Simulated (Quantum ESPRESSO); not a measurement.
# Cd2S (P3m1) in Quantum ESPRESSO: settings compared, part 2 of 2

Quantum ESPRESSO 7.5.

### 3 Single point, LDA, 24.75 Å³/atom

pw.in

```
&CONTROL
  calculation = 'scf'
  prefix = 'pwscf'
  outdir = './tmp'
  pseudo_dir = './pseudo'
  tstress = .true.
  disk_io = 'nowf'
/
&SYSTEM
  ibrav = 0
  nat = 3
  ntyp = 2
  ecutwfc = 45
  ecutrho = 360
  nbnd = 22
  occupations = 'smearing'
  smearing = 'fd'
  degauss = 0.00367493
/
&ELECTRONS
  conv_thr = 6d-10
  electron_maxstep = 120
  mixing_beta = 0.5
/
ATOMIC_SPECIES
Cd   112.4140 cd_lda_v1.uspp.F.UPF
S     32.0600 s_lda_v1.4.uspp.F.UPF
CELL_PARAMETERS angstrom
   3.8817765334    0.0000000000    0.0000000000
  -1.9408882667    3.3617170898    0.0000000000
   0.0000000000    0.0000000000    5.6906037861
ATOMIC_POSITIONS crystal
Cd     0.3333333333    0.6666666667    0.9327170000
Cd     0.6666666667    0.3333333333    0.5787350000
S      0.3333333333    0.6666666667    0.3657050000
K_POINTS automatic
8 8 5 0 0 0
```

Potentials or basis: GBRV 1.5 LDA.

The run is started by

```sh
OMP_NUM_THREADS=1 mpirun -n 2 pw.x -nk 2 -in pw.in > pw.out
```

pw.out:

```text
This program is part of the open-source Quantum ESPRESSO suite
     for quantum simulation of materials; please cite
         "P. Giannozzi et al., J. Phys.:Condens. Matter 21 395502 (2009);
         "P. Giannozzi et al., J. Phys.:Condens. Matter 29 465901 (2017);
         "P. Giannozzi et al., J. Chem. Phys. 152 154105 (2020);
     in publications or presentations arising from this work. More details at

     Message from routine setup:
     using ibrav=0 with symmetry is DISCOURAGED, use correct ibrav instead

     K-points division:     npool     =       2
     Subspace diagonalization in iterative solution of the eigenvalue problem:
     a serial algorithm will be used

     G-vector sticks info
     --------------------
     sticks:   dense  smooth     PW     G-vecs:    dense   smooth      PW
     Sum        1345     673    199                57821    20457    3307

     Using Slab Decomposition

[... 223 lines left out ...]
     ethr =  1.36E-11,  avg # of iterations =  5.5

     negative rho (up, down):  4.078E-02 0.000E+00

     End of self-consistent calculation

          k = 0.0000 0.0000 0.0000 (  2549 PWs)   bands (ev):

    -6.0786  -1.5525  -1.5525  -1.4858  -1.4858  -1.3781  -1.2242  -1.1222
    -1.1222  -0.7416  -0.7416   2.1698   2.9444   6.1832   6.1832  10.0415
    11.9920  13.6832  13.6832  15.3595  15.3595  16.9580
[... 231 lines left out ...]
    -5.5420  -1.7863  -1.5493  -1.4621  -1.3566  -1.2027  -1.1545  -1.0899
    -0.9177  -0.8124  -0.5812   2.5445   3.0820   5.0162   6.1008   8.2291
    10.2186  11.1387  12.7589  13.3597  15.6172  16.1322

     the Fermi energy is     6.9284 ev

!    total energy              =    -253.16308998 Ry
     estimated scf accuracy    <          1.5E-10 Ry
     smearing contrib. (-TS)   =      -0.00013213 Ry
     internal energy E=F+TS    =    -253.16295784 Ry

     The total energy is F=E-TS. E is the sum of the following terms:
     one-electron contribution =     -69.04519441 Ry
     hartree contribution      =      58.88065424 Ry
     xc contribution           =     -86.29004273 Ry
     ewald contribution        =    -156.70837494 Ry

     convergence has been achieved in  11 iterations

     Computing stress (Cartesian axis) and pressure

     negative rho (up, down):  4.078E-02 0.000E+00
          total   stress  (Ry/bohr**3)                   (kbar)     P=      -22.24
  -0.00014638  -0.00000000   0.00000000          -21.53       -0.00        0.00
   0.00000000  -0.00014638   0.00000000            0.00      -21.53        0.00
   0.00000000   0.00000000  -0.00016074            0.00        0.00      -23.65

=------------------------------------------------------------------------------=
   JOB DONE.
=------------------------------------------------------------------------------=
```

It took 29 s on 2 MPI ranks of Arm Neoverse V1, shared host; peak memory 0.34 GiB.

Results:

```yaml
Free_energy: -3444.4593 eV
Pressure: -2.2 GPa
Band_gap_on_the_k_mesh: 0.22 eV, indirect (least direct gap 0.59 eV)
```

Caveat: an odd mesh through Γ misses points on the zone boundary, where band edges often lie.

### 4 Single point, LDA, 25.28 Å³/atom

Edit pw.in of step 3 so:

```diff
@@ -28,5 +28,5 @@
 CELL_PARAMETERS angstrom
-   3.8817765334    0.0000000000    0.0000000000
-  -1.9408882667    3.3617170898    0.0000000000
-   0.0000000000    0.0000000000    5.6906037861
+   3.9091138886    0.0000000000    0.0000000000
+  -1.9545569443    3.3853919338    0.0000000000
+   0.0000000000    0.0000000000    5.7306797810
 ATOMIC_POSITIONS crystal
```

The run is started by

```sh
OMP_NUM_THREADS=1 mpirun -n 2 pw.x -nk 2 -in pw.in > pw.out
```

Run time: 30 s. Hardware: 2 MPI ranks of Arm Neoverse V1, shared host; peak memory 0.34 GiB.

The run converged. Its results:

* Free energy: -3444.4330 eV
* Pressure: -3.2 GPa
* Band gap on the k mesh: 0.22 eV, indirect (least direct gap 0.58 eV)

Caveat: an odd mesh through Γ misses points on the zone boundary, where band edges often lie.

### 5 Single point, LDA, 25.81 Å³/atom

Edit pw.in of step 4 so:

```diff
@@ -28,5 +28,5 @@
 CELL_PARAMETERS angstrom
-   3.9091138886    0.0000000000    0.0000000000
-  -1.9545569443    3.3853919338    0.0000000000
-   0.0000000000    0.0000000000    5.7306797810
+   3.9360741467    0.0000000000    0.0000000000
+  -1.9680370733    3.4087402022    0.0000000000
+   0.0000000000    0.0000000000    5.7702029595
 ATOMIC_POSITIONS crystal
```

The run is started by

```sh
OMP_NUM_THREADS=1 mpirun -n 2 pw.x -nk 2 -in pw.in > pw.out
```

Run time: 31 s. Hardware: 2 MPI ranks of Arm Neoverse V1, shared host; peak memory 0.36 GiB.

Results (log left out):

- Free energy: -3444.3980 eV
- Pressure: -4.0 GPa
- Band gap on the k mesh: 0.23 eV, indirect (least direct gap 0.57 eV)

Caveat: an odd mesh through Γ misses points on the zone boundary, where band edges often lie.

### 6 Single point, LDA, 26.33 Å³/atom

Edit pw.in of step 5 so:

```diff
@@ -28,5 +28,5 @@
 CELL_PARAMETERS angstrom
-   3.9360741467    0.0000000000    0.0000000000
-  -1.9680370733    3.4087402022    0.0000000000
-   0.0000000000    0.0000000000    5.7702029595
+   3.9626700490    0.0000000000    0.0000000000
+  -1.9813350245    3.4317729293    0.0000000000
+   0.0000000000    0.0000000000    5.8091920000
 ATOMIC_POSITIONS crystal
```

Potentials or basis: GBRV 1.5 LDA.

The run is started by

```sh
OMP_NUM_THREADS=1 mpirun -n 2 pw.x -nk 2 -in pw.in > pw.out
```

Run time: 31 s. Hardware: 2 MPI ranks of Arm Neoverse V1, shared host; peak memory 0.36 GiB.

The run converged. Its results:

- Free energy: -3444.3553 eV
- Pressure: -4.7 GPa
- Band gap on the k mesh: 0.25 eV, indirect (least direct gap 0.57 eV)

Caveat: an odd mesh through Γ misses points on the zone boundary, where band edges often lie.

### 7 Single point, LDA, 26.86 Å³/atom

Edit pw.in of step 6 so:

```diff
@@ -28,5 +28,5 @@
 CELL_PARAMETERS angstrom
-   3.9626700490    0.0000000000    0.0000000000
-  -1.9813350245    3.4317729293    0.0000000000
-   0.0000000000    0.0000000000    5.8091920000
+   3.9889136618    0.0000000000    0.0000000000
+  -1.9944568309    3.4545005647    0.0000000000
+   0.0000000000    0.0000000000    5.8476645914
 ATOMIC_POSITIONS crystal
```

The run is started by

```sh
OMP_NUM_THREADS=1 mpirun -n 2 pw.x -nk 2 -in pw.in > pw.out
```

It took 38 s on 2 MPI ranks of Arm Neoverse V1, shared host; peak memory 0.36 GiB.

It converged, with:

```yaml
Free_energy: -3444.3058 eV
Pressure: -5.4 GPa
Band_gap_on_the_k_mesh: 0.27 eV, indirect (least direct gap 0.57 eV)
```

Caveat: an odd mesh through Γ misses points on the zone boundary, where band edges often lie.

### 8 Single point, LDA, 27.39 Å³/atom

Edit pw.in of step 7 so:

```diff
@@ -28,5 +28,5 @@
 CELL_PARAMETERS angstrom
-   3.9889136618    0.0000000000    0.0000000000
-  -1.9944568309    3.4545005647    0.0000000000
-   0.0000000000    0.0000000000    5.8476645914
+   4.0148164244    0.0000000000    0.0000000000
+  -2.0074082122    3.4769330151    0.0000000000
+   0.0000000000    0.0000000000    5.8856375034
 ATOMIC_POSITIONS crystal
```

The run is started by

```sh
OMP_NUM_THREADS=1 mpirun -n 2 pw.x -nk 2 -in pw.in > pw.out
```

Run time: 38 s. Hardware: 2 MPI ranks of Arm Neoverse V1, shared host; peak memory 0.38 GiB.

Results (log left out):

| Item | Value |
| --- | --- |
| Free energy | -3444.2505 eV |
| Pressure | -5.9 GPa |
| Band gap on the k mesh | 0.29 eV, indirect (least direct gap 0.58 eV) |

Caveat: an odd mesh through Γ misses points on the zone boundary, where band edges often lie.

### 9 Single point, LDA, 27.91 Å³/atom

Edit pw.in of step 8 so:

```diff
@@ -28,5 +28,5 @@
 CELL_PARAMETERS angstrom
-   4.0148164244    0.0000000000    0.0000000000
-  -2.0074082122    3.4769330151    0.0000000000
-   0.0000000000    0.0000000000    5.8856375034
+   4.0403891930    0.0000000000    0.0000000000
+  -2.0201945965    3.4990796824    0.0000000000
+   0.0000000000    0.0000000000    5.9231266511
 ATOMIC_POSITIONS crystal
```

Potentials or basis: GBRV 1.5 LDA.

The run is started by

```sh
OMP_NUM_THREADS=1 mpirun -n 2 pw.x -nk 2 -in pw.in > pw.out
```

It took 38 s on 2 MPI ranks of Arm Neoverse V1, shared host; peak memory 0.38 GiB.

The run converged. Its results:

```
Free energy            : -3444.1901 eV
Pressure               : -6.4 GPa
Band gap on the k mesh : 0.31 eV, indirect (least direct gap 0.58 eV)
```

Caveat: an odd mesh through Γ misses points on the zone boundary, where band edges often lie.

### 10 Equation of state, LDA

This step only gathers the single runs of the series.

Results:

```
Equilibrium volume                        : 23.75 Å³/atom (rough: see the caveat)
Bulk modulus at fixed shape and positions : 58 GPa (rough)
```

Energy against volume, from the lowest point:
| volume (Å³/atom) | energy (meV/atom) |
| --- | --- |
| 24.753 | 0.00 |
| 25.280 | 8.76 |
| 25.806 | 20.44 |
| 26.333 | 34.67 |
| 26.860 | 51.16 |
| 27.386 | 69.60 |
| 27.913 | 89.75 |

Caveat: the minimum lies near or beyond the end of the volumes run; the cell was scaled at fixed shape and fractional positions, which overstates the stiffness of a crystal with free parameters, most of all of layers and chains.

### 11 The reference run

An earlier run on the cell as given: functional PBEsol; potentials or basis GBRV 1.5 PBEsol; cutoff 612 eV; density cutoff 4898 eV; k mesh 8 × 8 × 5; occupations fermi-dirac, width 0.05 eV; no spin polarisation.

* Pressure: -2.8 GPa
* Largest force: 0.114 eV/Å
* Band gap on the k mesh: 0.23 eV, indirect (least direct gap 0.56 eV)

### 12 Overview

| task | level | potentials or basis | form of the LDA correlation | pressure (GPa) | largest force (eV/Å) |
| --- | --- | --- | --- | --- | --- |
| band structure | PBEsol | GBRV 1.5 PBEsol | - | -2.8 | 0.11 |
| equation of state | LDA | GBRV 1.5 LDA | PZ81 | - | - |
| single point | PBEsol | GBRV 1.5 PBEsol | - | -2.8 | 0.11 |

Alike in all rows: no spin polarisation; cell as given; k mesh 8 × 8 × 5; cutoff (eV) 612; smearing fermi-dirac 0.05 eV.

Caveats: the minimum lies near or beyond the end of the volumes run (some runs); the cell was scaled at fixed shape and fractional positions, which overstates the stiffness of a crystal with free parameters, most of all of layers and chains (some runs); an odd mesh through Γ misses points on the zone boundary, where band edges often lie (some runs).

Total energies depend on the potentials used, so only differences within one code and one set of settings carry meaning.
